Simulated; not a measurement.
# H2Br+ (singlet): wave-function methods side by side at distance Br1–H2 = 4.816 Å, 6-31G, part 2 of 2

Gaussian basis; 6-31G, core rule «outside noble gas», up to 14 orbitals frozen.

### 10 CASSCF and MRCISD+Q, 2 electrons in 2 orbitals

File in.yaml:

```yaml
crystal:
  periodic: [false, false, false]
  atoms:
    - {symbol: Br, position_ang: [0.000000, -0.053268, 0.029953]}
    - {symbol: H, position_ang: [0.000000, 3.275660, -3.450291]}
    - {symbol: H, position_ang: [0.000000, 0.947107, 1.075800]}
basis:
  gaussian: {orbitals: 6-31G}
total_charge: 1
correlation: {method: fic_mrcisd_q, electrons: outside_noble_gas, active_space: {window: {electrons: 2, orbitals: 2}}}
```

Started as:

```console
> dft run in.yaml --threads 1 --pin off --events-out ev --progress --plain --max-ram 2393MiB
```

What it wrote, shortened:

```text
Functional definition: HF
  name "HF"
  cite "Fock, Z. Phys. 61, 126 (1930) doi:10.1007/BF01340294"
  parent pbe
[...]
323 factors; integrals over basis functions are off by at most 8.0e-4 eV
[...]
mean field -70004.91452148 eV, -2572.6331576291 hartree, gradient 1.5e-6 eV, S^2 0.000000; 2 other end points of the search recorded, 0 dependent functions left out; unrestricted orbitals would lower it
reference -70004.91452148 eV, -2572.6331576291 hartree; 18, 18 occupied and 15, 15 virtual orbitals, 323 factors
state -70007.34683372 eV, -2572.7225434553 hartree
contracted CI cycle   1: correlation 0.00000000 eV, 0.0000000000 hartree, residual 9.63e0 eV
contracted CI cycle   2: correlation -1.20887108 eV, -0.0444251929 hartree, residual 1.55e0 eV
contracted CI cycle   3: correlation -1.25150664 eV, -0.0459920206 hartree, residual 3.26e-1 eV
contracted CI cycle   4: correlation -1.25328576 eV, -0.0460574023 hartree, residual 7.77e-2 eV
contracted CI cycle   5: correlation -1.25338426 eV, -0.0460610218 hartree, residual 1.63e-2 eV
contracted CI cycle   6: correlation -1.25338871 eV, -0.0460611856 hartree, residual 3.68e-3 eV
contracted CI cycle   7: correlation -1.25338891 eV, -0.0460611930 hartree, residual 7.18e-4 eV
state -70007.34683372 eV, -2572.7225434553 hartree; corrected -70008.63498818 eV, -2572.7698822583 hartree
Total energy: -70008.63498818 eV, -2572.7698822583 hartree
```

Run time: 0.54 s. Hardware: 1 thread of AMD EPYC 9B14, shared host.

From the report: 4 determinants; active occupations 1.03, 0.97.

### 11 CASSCF and NEVPT2, 2 electrons in 2 orbitals

in.yaml, as its differences from that of step 10:

```diff
@@ -9,2 +9,2 @@
 total_charge: 1
-correlation: {method: fic_mrcisd_q, electrons: outside_noble_gas, active_space: {window: {electrons: 2, orbitals: 2}}}
+correlation: {method: sc_nevpt2, electrons: outside_noble_gas, active_space: {window: {electrons: 2, orbitals: 2}}}
```

Same command.

What it wrote:

```text
Functional definition: HF
  name "HF"
  cite "Fock, Z. Phys. 61, 126 (1930) doi:10.1007/BF01340294"
  parent pbe
  exchange = exact_x
  correlation = 0
323 factors; integrals over basis functions are off by at most 8.0e-4 eV
mean field evaluation 1: about -70003.1312 eV, gradient 2.3e1 eV
mean field evaluation 2: about -70003.1356 eV, gradient 2.3e1 eV
mean field evaluation 4: about -70004.4093 eV, gradient 9.3e0 eV
mean field evaluation 8: about -70004.7251 eV, gradient 3.8e-1 eV
mean field evaluation 16: about -70004.9145 eV, gradient 2.5e-4 eV
mean field evaluation 32: about -70004.8921 eV, gradient 4.4e-1 eV
mean field -70004.91452148 eV, -2572.6331576291 hartree, gradient 1.5e-6 eV, S^2 0.000000; 2 other end points of the search recorded, 0 dependent functions left out; unrestricted orbitals would lower it
reference -70004.91452148 eV, -2572.6331576291 hartree; 18, 18 occupied and 15, 15 virtual orbitals, 323 factors
state -70007.34683372 eV, -2572.7225434553 hartree
state -70007.34683372 eV, -2572.7225434553 hartree; corrected -70008.34800612 eV, -2572.7593358624 hartree
Total energy: -70008.34800612 eV, -2572.7593358624 hartree
```

It took 0.42 s on 1 thread of AMD EPYC 9B14, shared host.

From the report: 4 determinants; active occupations 1.03, 0.97.

### 12 CASSCF and MRCISD+Q, 8 electrons in 6 orbitals

in.yaml, as its differences from that of step 11:

```diff
@@ -9,2 +9,2 @@
 total_charge: 1
-correlation: {method: sc_nevpt2, electrons: outside_noble_gas, active_space: {window: {electrons: 2, orbitals: 2}}}
+correlation: {method: fic_mrcisd_q, electrons: outside_noble_gas, active_space: {window: {electrons: 8, orbitals: 6}, shells: [{species: Br, l: s, shell: 4}, {species: Br, l: p, shell: 4}, {species: H, l: s, shell: 1}]}}
```

Launched as before.

What it wrote, shortened:

```text
Functional definition: HF
  name "HF"
  cite "Fock, Z. Phys. 61, 126 (1930) doi:10.1007/BF01340294"
  parent pbe
[...]
496 factors; integrals over basis functions are off by at most 5.4e-8 eV
[...]
mean field -70004.91462454 eV, -2572.6331614164 hartree, gradient 3.3e-6 eV, S^2 0.000000; 2 other end points of the search recorded, 0 dependent functions left out; unrestricted orbitals would lower it
reference -70004.91462454 eV, -2572.6331614164 hartree; 18, 18 occupied and 15, 15 virtual orbitals, 496 factors
state -70007.93178491 eV, -2572.7440400149 hartree
contracted CI cycle   1: correlation 0.00000000 eV, 0.0000000000 hartree, residual 8.30e0 eV
contracted CI cycle   2: correlation -0.66501798 eV, -0.0244389599 hartree, residual 1.23e0 eV
contracted CI cycle   3: correlation -0.68362652 eV, -0.0251228113 hartree, residual 2.29e-1 eV
contracted CI cycle   4: correlation -0.68430500 eV, -0.0251477448 hartree, residual 4.71e-2 eV
contracted CI cycle   5: correlation -0.68433436 eV, -0.0251488240 hartree, residual 1.07e-2 eV
contracted CI cycle   6: correlation -0.68433610 eV, -0.0251488877 hartree, residual 1.95e-3 eV
contracted CI cycle   7: correlation -0.68433614 eV, -0.0251488892 hartree, residual 3.35e-4 eV
state -70007.93178491 eV, -2572.7440400149 hartree; corrected -70008.62328712 eV, -2572.7694522526 hartree
Total energy: -70008.62328712 eV, -2572.7694522526 hartree
Checks for a lower state left out: starts, orbital_swaps
```

Run time: 0.75 s. Hardware: 1 thread of AMD EPYC 9B14, shared host.

From the report: 125 determinants; active occupations 2.00, 2.00, 1.97, 1.03, 0.97, 0.03.

### 13 CASSCF and NEVPT2, 8 electrons in 6 orbitals

File in.yaml:

```yaml
crystal:
  periodic: [false, false, false]
  atoms:
    - {symbol: Br, position_ang: [0.000000, -0.053268, 0.029953]}
    - {symbol: H, position_ang: [0.000000, 3.275660, -3.450291]}
    - {symbol: H, position_ang: [0.000000, 0.947107, 1.075800]}
basis:
  gaussian: {orbitals: 6-31G}
total_charge: 1
correlation: {method: sc_nevpt2, electrons: outside_noble_gas, active_space: {window: {electrons: 8, orbitals: 6}, shells: [{species: Br, l: s, shell: 4}, {species: Br, l: p, shell: 4}, {species: H, l: s, shell: 1}]}}
```

Launched as before.

What it wrote, shortened:

```text
Functional definition: HF
  name "HF"
  cite "Fock, Z. Phys. 61, 126 (1930) doi:10.1007/BF01340294"
  parent pbe
[...]
496 factors; integrals over basis functions are off by at most 5.4e-8 eV
[...]
mean field -70004.91462454 eV, -2572.6331614164 hartree, gradient 3.3e-6 eV, S^2 0.000000; 2 other end points of the search recorded, 0 dependent functions left out; unrestricted orbitals would lower it
reference -70004.91462454 eV, -2572.6331614164 hartree; 18, 18 occupied and 15, 15 virtual orbitals, 496 factors
state -70007.93178491 eV, -2572.7440400149 hartree
state -70007.93178491 eV, -2572.7440400149 hartree; corrected -70008.47768268 eV, -2572.7641013879 hartree
Total energy: -70008.47768268 eV, -2572.7641013879 hartree
Checks for a lower state left out: starts, orbital_swaps
```

Run time: 0.51 s. Hardware: 1 thread of AMD EPYC 9B14, shared host.

From the report: 125 determinants; active occupations 2.00, 2.00, 1.97, 1.03, 0.97, 0.03.

### 14 Full CI

File in.yaml:

```yaml
crystal:
  periodic: [false, false, false]
  atoms:
    - {symbol: Br, position_ang: [0.000000, -0.053268, 0.029953]}
    - {symbol: H, position_ang: [0.000000, 3.275660, -3.450291]}
    - {symbol: H, position_ang: [0.000000, 0.947107, 1.075800]}
basis:
  gaussian: {orbitals: 6-31G}
total_charge: 1
correlation: {method: fci, electrons: outside_noble_gas}
```

Same command.

What it wrote, shortened:

```text
Functional definition: HF
  name "HF"
  cite "Fock, Z. Phys. 61, 126 (1930) doi:10.1007/BF01340294"
  parent pbe
[...]
496 factors; integrals over basis functions are off by at most 5.4e-8 eV
[...]
mean field -70004.91462454 eV, -2572.6331614164 hartree, gradient 3.3e-6 eV, S^2 0.000000; 2 other end points of the search recorded, 0 dependent functions left out; unrestricted orbitals would lower it
unrestricted determinant -70007.37475947 eV, -2572.7235697075 hartree, S^2 1.0034
14 core orbitals not correlated: weight in the atoms' cores, before any rotation towards them, 1.000 or more for the frozen orbitals, at most 0.000 for the correlated occupied ones
reference -70004.91462454 eV, -2572.6331614164 hartree; 4, 4 occupied and 15, 15 virtual orbitals, 496 factors
state -70008.62603077 eV, -2572.7695530797 hartree
Total energy: -70008.62603077 eV, -2572.7695530797 hartree
```

Run time: 22 s. Hardware: 1 thread of AMD EPYC 9B14, shared host; peak memory 0.82 GiB.

From the report: 7,518,416 determinants, symmetry A'.

### 15 How many determinants matter

Natural occupations of the FCI state about the gap (report; correlated orbitals 1 to 10): 1.993, 1.992, 1.963, 1.039, 0.960, 0.036, 0.006, 0.004, 0.003, 0.002. The count of effectively unpaired electrons, Σ n²(2 − n)², is 2.00; a single determinant of this spin has 0.

### 16 All levels against the top one

The yardstick is full CI for this spin, exact in this basis with these frozen cores. Rows without a time are mean-field rows or come out of runs for another level: lower rungs of the coupled-cluster runs, CASSCF and MRCISD of the multireference runs, or the Hartree-Fock search.

Differences are taken before rounding.

```csv
method,energy from the lowest RHF (kJ/mol),from FCI (kJ/mol),time
RHF,0.0,+358.1,
UHF,-237.4,+120.7,
RMP2,-187.2,+170.9,
UMP2,-331.2,+26.9,
CISD,-269.9,+88.2,0.42 s
RCCSD,-345.2,+12.9,
UCCSD,-357.1,+1.0,
RCCSD(T),-1337.4,-979.3,1.6 s
UCCSD(T),-358.0,+0.1,2.2 s
BCCD(T),-365.4,-7.3,1.7 s
RCCSDT,-358.0,+0.1,
UCCSDT,-358.3,-0.1,
RCCSDT(Q),-333.3,+24.8,2.6 s
UCCSDT(Q),-358.2,-0.1,4.4 s
RCCSDTQ,-358.1,0.0,20 s
CASSCF pair,-234.7,+123.4,
NEVPT2 pair,-331.3,+26.8,0.42 s
MRCISD pair,-355.6,+2.5,
MRCISD+Q pair,-359.0,-0.9,0.54 s
CASSCF valence,-291.1,+67.0,
NEVPT2 valence,-343.8,+14.3,0.51 s
MRCISD valence,-357.2,+1.0,
MRCISD+Q valence,-357.8,+0.3,0.75 s
FCI,-358.1,0,22 s
```

Among the levels timed on like hardware and quicker than the yardstick, those that no quicker one beats, quickest first: NEVPT2 pair (0.42 s, +26.8 kJ/mol); NEVPT2 valence (0.51 s, +14.3 kJ/mol); MRCISD+Q pair (0.54 s, -0.9 kJ/mol); MRCISD+Q valence (0.75 s, +0.3 kJ/mol); UCCSD(T) (2.2 s, +0.1 kJ/mol); RCCSDTQ (20 s, 0.0 kJ/mol).

The program flags RCCSD(T), BCCD(T), RCCSDT(Q), RCCSDTQ as in doubt (see the logs), so those rows may rest on another solution.

### 17 What came out

This closing draws on all 2 parts.

| quantity | value |
| --- | --- |
| FCI from the RHF energy | -3.7115 eV |
| RMP2 from FCI | +170.9 kJ/mol |
| UMP2 from FCI | +26.9 kJ/mol |
| RCCSD from FCI | +12.9 kJ/mol |
| RCCSD(T) from FCI | -979.3 kJ/mol |
| UCCSD(T) from FCI | +0.1 kJ/mol |
| RCCSDT(Q) from FCI | +24.8 kJ/mol |
| UCCSDT(Q) from FCI | -0.1 kJ/mol |
| NEVPT2 pair from FCI | +26.8 kJ/mol |
| MRCISD+Q pair from FCI | -0.9 kJ/mol |
| NEVPT2 valence from FCI | +14.3 kJ/mol |
| levels within 1 kcal/mol (43 meV) | UCCSD, UCCSD(T), RCCSDT, UCCSDT, UCCSDT(Q), RCCSDTQ, MRCISD pair, MRCISD+Q pair, MRCISD valence, MRCISD+Q valence |
| T1 diagnostic | 0.457 |
| effectively unpaired electrons | 2.00 |

RCCSD(T) misses by -979.3 kJ/mol, 273.5 % of the correlation energy. CCSD(T) misses by -979.3 kJ/mol on the restricted determinant and by +0.1 kJ/mol on the unrestricted one; the two need not hold the same state or core. RCCSD(T), BCCD(T), MRCISD+Q pair fall below full CI, which methods that aren't variational can do. The occupations show strong static correlation (2.0 unpaired electrons where one determinant has 0). Of the multireference levels listed MRCISD+Q valence comes nearest in total energy (+0.3 kJ/mol), which doesn't show that its space is the better one. These misses are within one basis, not against nature.

For cost: RCCSDTQ gets within 0.0 kJ/mol in 20 s, where FCI took 22 s; the quickest level in the cost chart, NEVPT2 pair, takes 0.42 s and misses by 26.8 kJ/mol.
